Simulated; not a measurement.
# GaN: H on a N site, part 2 of 3

What does H on a N site do to the electrons of GaN? The defect is relaxed in a supercell and its densities are compared with the perfect crystal's.

DFT PBE, scalar-relativistic, plane waves, PAW. The steps go on from the part before.

## 4. The neutral defect

The COD entry's cell or inner coordinates are ideal or old and differ from later refinements, so a difference from it is no clean test against experiment.

input.yaml

```yaml
crystal:
  lattice:
    - [-4.77, 2.753961, 5.166]
    - [4.77, -2.753961, 5.166]
    - [4.77, 8.261882, -5.166]
  atoms:
    - { symbol: Ga, position: [0.808067159, 0.1570880002, 0.0001253196], spin: 0.2 }
    - { symbol: Ga, position: [0.3375475187, 0.663604126, 0.0001299635] }
    - { symbol: Ga, position: [0.1679413363, -0.0029105047, 0.167534024] }
    - { symbol: Ga, position: [0.6680025023, 0.4995877136, 0.167899967] }
    - { symbol: Ga, position: [0.5038815767, 0.8347010607, 0.3353088014] }
    - { symbol: Ga, position: [0.0055638021, 0.3341526995, 0.3316912605] }
    - { symbol: Ga, position: [0.8367561462, 0.6664017515, 0.4997549368] }
    - { symbol: Ga, position: [0.3371339781, 0.1667780374, 0.5005083707] }
    - { symbol: Ga, position: [0.1687112914, 0.4995265882, 0.6649498777] }
    - { symbol: Ga, position: [0.6740073332, 0.0025934709, 0.6685706079] }
    - { symbol: Ga, position: [0.5002488545, 0.3318296966, 0.8323753095] }
    - { symbol: Ga, position: [0.0005447415, 0.8296865267, 0.8327188999] }
    - { symbol: Ga, position: [0.4094605984, 0.0747379161, 0.0001318848] }
    - { symbol: Ga, position: [0.9041939387, 0.5914648217, 0.0001230437], spin: 0.2 }
    - { symbol: Ga, position: [0.75025532, 0.918466951, 0.1708533993] }
    - { symbol: Ga, position: [0.2495937218, 0.4006520565, 0.1408222637], spin: 0.2 }
    - { symbol: Ga, position: [0.0885479231, 0.7460231445, 0.332433467] }
    - { symbol: Ga, position: [0.5885927167, 0.2493982509, 0.3351940952] }
    - { symbol: Ga, position: [0.4181288454, 0.5786381707, 0.4925670479] }
    - { symbol: Ga, position: [0.9256916681, 0.0862045993, 0.50769098] }
    - { symbol: Ga, position: [0.7562431169, 0.4137284765, 0.6678297875] }
    - { symbol: Ga, position: [0.2535379527, 0.9143395406, 0.6650612436] }
    - { symbol: Ga, position: [0.1088990836, 0.2599517965, 0.8594196156], spin: 0.2 }
    - { symbol: Ga, position: [0.5795340694, 0.7477552467, 0.8294070824] }
    - { symbol: H, position: [-0.1033831148, 0.3674112415, 1.15248e-05], spin: 0.2 }
    - { symbol: "N", position: [0.5261033512, 0.8534963181, 0.0001353637] }
    - { symbol: "N", position: [0.3601224676, 0.1804716233, 0.1700465532] }
    - { symbol: "N", position: [0.8563201947, 0.6916628144, 0.1697819761] }
    - { symbol: "N", position: [0.6965557268, 0.024710459, 0.3400500228] }
    - { symbol: "N", position: [0.190717705, 0.5129725442, 0.3190286946] }
    - { symbol: "N", position: [0.0262198912, 0.853252844, 0.499123336] }
    - { symbol: "N", position: [0.5272359123, 0.3542542599, 0.5011397811] }
    - { symbol: "N", position: [0.3566296357, 0.6847910627, 0.6602115632] }
    - { symbol: "N", position: [0.8718327801, 0.1940811113, 0.6812495434] }
    - { symbol: "N", position: [0.6866482374, 0.5220209223, 0.8304704344] }
    - { symbol: "N", position: [0.190212799, 0.0105468415, 0.8302161247] }
    - { symbol: "N", position: [0.5869873123, 0.2690279391, 0.0001330154] }
    - { symbol: "N", position: [0.1046057364, 0.7638463065, 0.000125409] }
    - { symbol: "N", position: [0.939014277, 0.1047264755, 0.1646631237] }
    - { symbol: "N", position: [0.4467812494, 0.6111088259, 0.1694814489] }
    - { symbol: "N", position: [0.2742926761, 0.9379778558, 0.3344079205] }
    - { symbol: "N", position: [0.7763603474, 0.4375958029, 0.3333011301] }
    - { symbol: "N", position: [0.610006431, 0.7732198068, 0.5015466899] }
    - { symbol: "N", position: [0.1085899631, 0.2717984282, 0.4987116095] }
    - { symbol: "N", position: [0.9400090367, 0.6036908376, 0.6658453484] }
    - { symbol: "N", position: [0.4431872233, 0.1044285109, 0.6669585454] }
    - { symbol: "N", position: [0.2774203374, 0.4417530893, 0.8307784564] }
    - { symbol: "N", position: [0.7744737973, 0.9401743819, 0.8355905331] }
magnetization:
  spin_polarized: true
basis:
  ecutwfc: 420
  fft_grid_basis: typed
kpoints:
  mp_grid: { grid: [2, 2, 2] }
hamiltonian:
  xc: pbe
  pseudopotentials: { kind: paw }
scf:
  occupations: { method: gaussian, width: 0.05 }
output:
  forces: true
  stress: false
  eigenvalues: true
  bader: true
  write_density: true
  volumetric_format: npy
  populations: true
```

Started as:

```bash
> dft run input.yaml --threads 8 --pin off --max-ram 16384MiB --backend cpu --events-out ev --progress --plain --runs-dir out
```

Output:

```text
Warning: RAYON_NUM_THREADS=8 ignored (pool sized by the plan → 8); use --threads N
Engine: dft, x86_64-unknown-linux-gnu
Pseudopotentials: kind: paw
Pseudopotential: Ga, paw, valence charge 13, recommended cutoff 420 eV (normal), Ga.paw
Pseudopotential: H, paw, valence charge 1, recommended cutoff 420 eV (normal), H.paw
Pseudopotential: N, paw, valence charge 5, recommended cutoff 420 eV (normal), N.paw
Functional definition: PBE
  parameter kappa = 0.804
  parameter beta = 0.06672455060314922
  exchange = pbe_x(kappa = kappa, mu = beta*pi^2/3)
  correlation = pbe_c(beta = beta)
Crystal: 48 atoms, lattice volume = 542.901 Å³
Basis set: ecut = 420 eV, 10589 PW (Γ), exchange–correlation on 108×108×150 points (8 copies of the dense FFT grid, shifted against one another)
Bands: 263, of which v1, the nominal top of the filled ones, is band 214 counted from 1 (213 counted from 0)
Symmetry: 1 space group operations
Space group: P1 (ITA 1), of the structure as read, at distance tolerance 8.2e-5 Å
Magnetic group: BNS 1.1 (UNI 1), of the structure as read, at distance tolerance 8.2e-5 Å
k-points: 8
Non-local potential: Ga, projectors of the file, l = 0: 2, l = 1: 2, l = 2: 3, l = 3: 1
Non-local potential: H, projectors of the file, l = 0: 2, l = 1: 1
Non-local potential: N, projectors of the file, l = 0: 2, l = 1: 2, l = 2: 1
PAW form: soft (Blöchl's): semilocal exchange-correlation on the pseudo side does not see the compensation charge
PAW one-centre angular grid: Ga, 590 points (default); XC on 64 Gauss nodes
PAW one-centre angular grid: H, 110 points (default); XC on 64 Gauss nodes
PAW one-centre angular grid: N, 110 points (default); XC on 64 Gauss nodes
Initial density: superposition of atomic densities (chi_scale 0.1, normalization cell, long waves kept (reshape's long-wave potential 0.28 eV rms))
Starting moments: Σ|m| = 1 μB on 5 of 48 sites
Initial wavefunctions: pseudopotential atomic-orbital guess
Functional: x = pbe(κ = 0.804, μ = 0.2195149727645171), c = pbe(β = 0.06672455060314922)
SCF iter   1: F=—  HF=-99673.304395 eV  |F-HF|=—  |Δ(HF+E_count)|=         —  Δρ=5.41e-2 (↑5.11e-2 ↓5.41e-2)  dr2=5.72e1  dr2_m=3.47e-1  M=0.000 μB ∫|m|=0.092 μB  β_m=0.30  ethr=3.10e-3  ⟨swp⟩=6.0  Hψ=14040  notcnv=0  defer=58
preconditioner: auto → Resta (q_TF=auto, 2.622 Å⁻¹)  ε∞=4.8  [insulator: Δε(μ)=1.931 eV  Ē_g=16.884 eV  σ=0.050 eV  W_gap=1.00  n_scr=166 (ndim 8)  ℏωp=33.0 eV  f_vac=0.000  D(μ)=0.00/eV (n_scr^D=0)  ε∞_Penn≈4.8]
spin=Collinear: Resta preconditioning applied to the charge; magnetization (m = ρ↑ − ρ↓) channel mixes plain (no charge-response kernel on spin).
SCF iter   2: F=—  HF=-99661.886685 eV  |F-HF|=—  |Δ(HF+E_count)|=    1.14e1  Δρ=3.16e-2 (↑2.92e-2 ↓3.16e-2)  dr2=1.75e1  dr2_m=1.73e-1  M=0.000 μB ∫|m|=0.070 μB  β_m=0.30  ethr=3.10e-3  ⟨swp⟩=2.0  Hψ=5913  notcnv=0  defer=702
SCF iter   3: F=—  HF=-99657.854106 eV  |F-HF|=—  |Δ(HF+E_count)|=    4.03e0  Δρ=1.51e-2 (↑1.38e-2 ↓1.51e-2)  dr2=2.52e0  dr2_m=8.64e-2  M=0.000 μB ∫|m|=0.054 μB  β_m=0.30  ethr=3.10e-3  ⟨swp⟩=2.4  Hψ=7600  notcnv=0  defer=702
[... 5 lines left out ...]
spin-set hold released at iteration 7 (site moments contracting): the magnetisation degrees of freedom join the quasi-Newton model from the next iteration; the mixer history was flushed
[... 3 lines left out ...]
SCF iter  11: F=—  HF=-99657.540038 eV  |F-HF|=—  |Δ(HF+E_count)|=   1.17e-5  Δρ=1.46e-5 (↑1.42e-5 ↓1.46e-5)  dr2=4.80e-6  dr2_m=1.34e-9  M=0.000 μB ∫|m|=0.000 μB  β_m=0.77  ethr=2.03e-9  ⟨swp⟩=2.0  Hψ=6942  notcnv=0  defer=690
SCF iter  12: F=—  HF=-99657.540038 eV  |F-HF|=—  |Δ(HF+E_count)|=   3.30e-7  Δρ=2.84e-6 (↑2.83e-6 ↓2.84e-6)  dr2=1.23e-7  dr2_m=9.31e-9  M=0.000 μB ∫|m|=0.000 μB  β_m=0.88  ethr=1.12e-9  ⟨swp⟩=2.0  Hψ=6932  notcnv=0  defer=690
SCF iter  13: F=-99657.540038 eV  HF=-99657.540038 eV  |F-HF|=2.02e-8  |Δ(HF+E_count)|=   7.74e-8  Δρ=1.06e-6 (↑1.06e-6 ↓9.82e-7)  dr2=1.73e-8  dr2_m=4.15e-10  M=0.000 μB ∫|m|=0.000 μB  ethr=2.34e-11  ⟨swp⟩=11.0  Hψ=19658  notcnv=0
SCF 1 converged in 13 iterations: F = -99657.540038 eV  dr2 = 1.73e-8
WARN: the starting moments were not kept: the SCF closed with an absolute magnetisation of 3.1e-5 μB, where they sum to 1 μB in size (5 sites). That is at most 0.1 of that sum. Measured as dr2_m measures the in/out step, that magnetisation stands 5.4e-11 eV from none, at or under the dr2_threshold of 1.0e-7 eV: it is no larger than a step whose dr2_m would equal this threshold. The system may hold no moment; this SCF shows only that its start led to no more than that. To try another start: raise the starting moments (crystal.atoms[].spin, magnetization.per_species, magnetization.initial_magnetization, or on a non-collinear deck that types none of these the spinor_matrix: blocks that start its atoms; where the total moment is fixed, keep their sum and leave initial_magnetization as it is; typed ones take the place of any that the run laid by itself, positive ones on a crystal's lanthanoids without a Hubbard term where scf.initial_density.shell_occupations: [] is typed) or, if the notice of its spin-set hold's release reads "site moments contracting" or "site moments show no strong build", lengthen the hold (scf.mixing.spin_hold: { on: { confirm: 4 } }). Each may lead to a state that holds a moment. A second SCF, from the converged charge density, with the starting moments and any scf.initial_density.shell_occupations laid on it anew, would have followed, and was not run: the deck does not ask for one (magnetization.retry_lost_moments is false, the default). To let it run, set magnetization.retry_lost_moments: true and run the deck again, where that key's refused combinations let it; where memory then withholds it, that run's warning says so.
SCF converged after 13 iterations
Magnetization: 0.0000 μB (214.0000 up, 214.0000 down)
Absolute magnetization: 0.0000 μB (∫|ρ↑−ρ↓|, with the PAW one-centre terms)
Spin contamination: 0.0000 ħ² per cell (⟨S²⟩ above its minimum at these occupations)
Per-site moments (μB) at R_I (Å): [(-5.6655653488824216e-8, 0.6946122847812368), (-4.869875521061824e-8, 0.7979671165184508), (-4.595325326769956e-8, 0.7952745764742009), (-6.632382883147509e-8, 0.7923408994174379), (-9.878282087653712e-9, 0.7930038917198143), (-3.4819927086660335e-8, 0.8028011774964054), (-7.882085949669062e-9, 0.8006024316994841), (-7.70315234691576e-9, 0.8006241334591636), (-9.672340036048872e-9, 0.793016027975486), (-3.496673352753234e-8, 0.8028021942798413), (-6.611638549431563e-8, 0.7923790652018627), (-4.6004437663248956e-8, 0.7952328859408403), (-5.5719835082705696e-8, 0.7932446251496422), (-5.1042206681647105e-8, 0.6966425318542847), (-4.5028017445144216e-8, 0.7981311743174665), (-1.336319980477667e-7, 0.815705151672379), (-3.725222907716712e-8, 0.8008226047717967), (-1.428696204804502e-8, 0.7957289060556996), (-2.1713005837560097e-8, 0.8030550495043463), (-2.200549773765602e-8, 0.8030350484708961), (-3.764116242018732e-8, 0.8007962604286385), (-1.4932693964515262e-8, 0.7957585891330581), (-1.319166325796502e-7, 0.8157225785070087), (-4.506704730576663e-8, 0.7980975025512655), (-3.3408288521125837e-6, 0.6946122847812368), (3.213934314177165e-8, 0.7993860145700213), (7.270488380008236e-7, 0.7935704174128261), (9.891410382027468e-7, 0.7883241989886212), (1.8586904490576596e-7, 0.7982354200000153), (6.457389270069403e-7, 0.8034470676667109), (5.240880156390195e-8, 0.7982282124433026), (5.171891339515398e-8, 0.7982191122710758), (1.832479187865965e-7, 0.7982423874474665), (6.492742243121364e-7, 0.8034877318956789), (9.883656890826326e-7, 0.7883338480040263), (7.291108154395656e-7, 0.7935614148347685), (1.0188057279357137e-6, 0.7915697503704238), (6.933722472373915e-7, 0.7969567709408436), (8.447847182829873e-7, 0.7913641188476447), (6.487954520265764e-7, 0.7923408994174379), (2.5968496005910504e-8, 0.7984751091039161), (6.20571804652369e-10, 0.7986277531556768), (3.555939324120814e-8, 0.8000709018621406), (3.62582189560226e-8, 0.8000845826238622), (2.8201871770003975e-8, 0.7984868690800278), (-4.646456337179785e-9, 0.7986738757919661), (6.51233169197062e-7, 0.7923790652018627), (8.467737057491745e-7, 0.7913781364321861)]
Free energy (F): -99657.540038 eV
Harris-Foulkes:  -99657.540038 eV  (|F-HF|=2.02e-8)
Internal energy: -99657.540038 eV  (E = F + TS)
E sigma→0 (E₀):  -99657.540038 eV
Fermi energy:    11.467405 eV
--- Per-component energies (eV) ---
  E_band       = -125.594700
  E_kinetic    = 5826.992966
  E_local      = -46788.019708  (includes V_loc(G=0)·N_el)
  E_nonlocal   = 11337.239266
  E_hartree    = 21563.040106
  E_xc         = -3045.396533
  E_vxc        = -3161.300768  (∫ρ·V_xc dr)
  E_paw        = -50755.054929  (= ΣΔE_a)
  E_vpaw       = -10466.589528  (= ΣTr[D̂ρ^β])
  E_aug_tail   = -0.000922  (compensation charges beyond the density's cutoff)
  E_ewald      = -37796.340284
  E_smearing   = -0.000000  (= −TS)
  E_closure    = -0.000000  (closes the sum)
  Σ components = -99657.540038   (vs F -99657.540038, Δ=0.00e0)
--- Forces (eV/Å), atoms counted from 1 ---
  atom   1  Ga    -0.00056374    -0.00018432     0.02214508
  atom   2  Ga    -0.00194503     0.00119755     0.00119253
  atom   3  Ga     0.00388692     0.00625346     0.00919785
  atom   4  Ga    -0.00210913    -0.00143754     0.00584525
  atom   5  Ga     0.00005767    -0.00061680     0.00309471
  atom   6  Ga    -0.00015125     0.00151549    -0.00203950
  atom   7  Ga    -0.00117843    -0.00200426     0.00085442
  atom   8  Ga     0.00073137     0.00131554     0.00097103
  atom   9  Ga     0.00075534     0.00004917     0.00177539
  atom  10  Ga    -0.00110802    -0.00078183    -0.00234406
  atom  11  Ga    -0.00004850     0.00080676     0.00505178
  atom  12  Ga    -0.00340428    -0.00659496     0.00757353
  atom  13  Ga    -0.01245347     0.00760508     0.01211261
  atom  14  Ga     0.01915989    -0.01114152     0.01450707
  atom  15  Ga     0.00074685    -0.00468690     0.00127286
  atom  16  Ga    -0.00058640     0.00891895     0.00163912
  atom  17  Ga     0.00578719    -0.00017623    -0.00067877
  atom  18  Ga    -0.00399818     0.00021937     0.00134757
  atom  19  Ga    -0.00129230    -0.00137304     0.00094873
  atom  20  Ga     0.00140728     0.00256699     0.00057542
  atom  21  Ga     0.00232472    -0.00425319    -0.00132359
  atom  22  Ga    -0.00158106     0.00345247     0.00009587
  atom  23  Ga    -0.00798744    -0.00234695     0.00114704
  atom  24  Ga     0.00478162     0.00154648    -0.00014092
  atom  25  H     -0.01108657     0.00694044    -0.01956139
  atom  26  N      0.00234612    -0.00220223    -0.00507219
  atom  27  N      0.00467883    -0.00032239    -0.00638661
  atom  28  N     -0.00118927     0.00029349    -0.00467079
  atom  29  N      0.00274835    -0.00120332    -0.00207014
  atom  30  N     -0.00278129    -0.00299577     0.00029597
  atom  31  N     -0.00140647    -0.00331490    -0.00108482
  atom  32  N      0.00281439     0.00205845    -0.00133836
  atom  33  N      0.00205976    -0.00190565    -0.00095882
  atom  34  N      0.00091532     0.00166394     0.00033703
  atom  35  N     -0.00056232     0.00057126    -0.00417989
  atom  36  N      0.00301549    -0.00475666    -0.00507201
  atom  37  N      0.00100906    -0.00007106    -0.00457102
  atom  38  N     -0.00633368     0.00385594    -0.01321507
  atom  39  N      0.00047904    -0.00048990    -0.00865248
  atom  40  N      0.00097353     0.00139842     0.00017615
  atom  41  N     -0.00204913    -0.00187779    -0.00159259
  atom  42  N      0.00158503     0.00195718    -0.00007722
  atom  43  N      0.00125846     0.00031387    -0.00084306
  atom  44  N      0.00073797    -0.00100815    -0.00040223
  atom  45  N      0.00078151     0.00359144    -0.00065417
  atom  46  N     -0.00074569    -0.00107923     0.00075494
  atom  47  N     -0.00127172    -0.00116622     0.00130206
  atom  48  N      0.00079143    -0.00010105    -0.00728768
  max |Σ_I F_I| component: 3.34e-6 eV/Å
--- Band table (eV; the first three rows and the last of 16) ---
[... 4 lines left out ...]
--- Löwdin populations: 48 sites ---
  site symbol       q [e]    m [muB]
     0     Ga     12.2787     0.0000
     1     Ga     12.2312    -0.0000
     2     Ga     12.2215    -0.0000
     3     Ga     12.2207    -0.0000
     4     Ga     12.2252    -0.0000
     5     Ga     12.2296    -0.0000
     6     Ga     12.2239    -0.0000
     7     Ga     12.2239    -0.0000
     8     Ga     12.2252    -0.0000
     9     Ga     12.2296    -0.0000
    10     Ga     12.2207    -0.0000
    11     Ga     12.2215    -0.0000
    12     Ga     12.2336    -0.0000
    13     Ga     12.2856     0.0000
    14     Ga     12.2183    -0.0000
    15     Ga     12.5075    -0.0000
    16     Ga     12.2279    -0.0000
    17     Ga     12.2289    -0.0000
    18     Ga     12.2256    -0.0000
    19     Ga     12.2256    -0.0000
    20     Ga     12.2278    -0.0000
    21     Ga     12.2289    -0.0000
    22     Ga     12.5072    -0.0000
    23     Ga     12.2183    -0.0000
    24      H      1.1267    -0.0000
    25      N      5.7418     0.0000
    26      N      5.7345     0.0000
    27      N      5.7368     0.0000
    28      N      5.7371     0.0000
    29      N      5.7164     0.0000
    30      N      5.7380     0.0000
    31      N      5.7380     0.0000
    32      N      5.7371     0.0000
    33      N      5.7164     0.0000
    34      N      5.7368     0.0000
    35      N      5.7345     0.0000
    36      N      5.7416     0.0000
    37      N      5.7269     0.0000
    38      N      5.7296     0.0000
    39      N      5.7367     0.0000
    40      N      5.7394     0.0000
    41      N      5.7380     0.0000
    42      N      5.7378     0.0000
    43      N      5.7378     0.0000
    44      N      5.7394     0.0000
    45      N      5.7380    -0.0000
    46      N      5.7367     0.0000
    47      N      5.7297     0.0000
  spilling = 0.002073 (of n_electrons = 428.000000)
--- Bader charges: 48 sites ---
  site symbol  charge [e]  shift [e]    m [muB]
     0     Ga      1.4722     0.0114     0.0000
     1     Ga      1.5670     0.0125     0.0000
     2     Ga      1.5733     0.0124     0.0000
     3     Ga      1.5736     0.0128     0.0000
     4     Ga      1.5748     0.0128     0.0000
     5     Ga      1.5661     0.0122     0.0000
     6     Ga      1.5711     0.0124     0.0000
     7     Ga      1.5711     0.0124     0.0000
     8     Ga      1.5748     0.0128     0.0000
     9     Ga      1.5661     0.0122     0.0000
    10     Ga      1.5736     0.0128     0.0000
    11     Ga      1.5733     0.0124     0.0000
    12     Ga      1.5695     0.0137     0.0000
    13     Ga      1.4651     0.0115     0.0000
    14     Ga      1.5686     0.0124     0.0000
    15     Ga      1.0516     0.0068     0.0000
    16     Ga      1.5701     0.0123     0.0000
    17     Ga      1.5715     0.0129     0.0000
    18     Ga      1.5634     0.0116     0.0000
    19     Ga      1.5634     0.0116     0.0000
    20     Ga      1.5701     0.0123     0.0000
    21     Ga      1.5714     0.0129     0.0000
    22     Ga      1.0520     0.0068     0.0000
    23     Ga      1.5686     0.0124     0.0000
    24      H     -0.4791     0.0026     0.0000
    25      N     -1.5778     0.0122     0.0000
    26      N     -1.5642     0.0128     0.0000
    27      N     -1.5613     0.0128     0.0000
    28      N     -1.5666     0.0125     0.0000
    29      N     -1.5407     0.0105     0.0000
    30      N     -1.5690     0.0124     0.0000
    31      N     -1.5691     0.0124     0.0000
    32      N     -1.5666     0.0125     0.0000
    33      N     -1.5407     0.0105     0.0000
    34      N     -1.5613     0.0128     0.0000
    35      N     -1.5642     0.0128     0.0000
    36      N     -1.5613     0.0129     0.0000
    37      N     -1.5500     0.0116     0.0000
    38      N     -1.5570     0.0121     0.0000
    39      N     -1.5678     0.0128     0.0000
    40      N     -1.5708     0.0127     0.0000
    41      N     -1.5702     0.0124     0.0000
    42      N     -1.5694     0.0124     0.0000
    43      N     -1.5694     0.0124     0.0000
    44      N     -1.5708     0.0127     0.0000
    45      N     -1.5702     0.0124     0.0000
    46      N     -1.5678     0.0128     0.0000
    47      N     -1.5570     0.0121     0.0000
  estimated error of the sums over rays = 5.5e-4 e
```

Wall time 59 s (8 threads of AMD EPYC 9R45 (Zen 5), shared host); peak memory 5.6 GiB.

Density of the defect cell less that of the perfect one in a lattice plane of the grid's cell (edges 7.55 and 7.55 Å, at 0.000 of the third edge), which holds Ga and H and N.

Values in e/Å³, 12 rows by 12 columns:
```
 -0.02  -0.04  -0.04  -0.01   0.05  -0.03  -0.10   0.11   0.00   0.01   0.02   0.00
 -0.04  -0.36  -0.19  -0.03  -0.01  -0.09  -0.04   0.26   0.05   0.00   0.01   0.02
  0.01  -0.01   0.12  -0.09  -0.17  -0.02   0.02   0.03   0.01   0.00   0.07   0.01
 -0.06   0.10   0.05  -0.19  -0.75   0.31   0.00   0.01   0.01   0.08   0.40   0.69
 -0.44  -0.06   0.00  -0.01   0.22   0.13   0.03   0.00   0.03   0.00   1.47  -5.98
 -0.39  -0.15   0.04   0.01   0.01   0.00   0.00   0.00   0.01   0.05   0.11  -0.33
 -2.18  -1.14  -0.10   0.04   0.03   0.02   0.02   0.01  -0.03   0.01   0.25   0.25
 -3.45  -2.13   0.11   0.05   0.10   0.04   0.19   0.12  -0.42  -0.02   0.34   0.15
 -0.77  -0.27   0.00   0.05  -0.01   0.00   0.47   0.05  -0.65   0.12  -0.34  -0.56
 -0.16  -0.03   0.08  -0.01  -0.01  -0.33  -0.11   0.04  -0.09   4.96 -15.84  -0.81
  0.00   0.03   0.04   0.00   0.50  -3.12  -0.28   0.02   0.08   0.65   0.28  -0.17
 -0.03  -0.01   0.01   0.07   0.32   0.68  -0.01  -0.01  -0.02   0.10   0.01  -0.01
```
Columns run along the first of these edges and rows up along the second, over one cell in 12 and 12 even steps from the bottom left corner. Atoms in the plane (fractional): Ga at (0.81, 0.16), Ga at (0.34, 0.66), Ga at (0.41, 0.07), Ga at (0.90, 0.59), H at (0.90, 0.37), N at (0.53, 0.85), N at (0.59, 0.27), N at (0.10, 0.76).

(Part 2 of 3 ends here.)
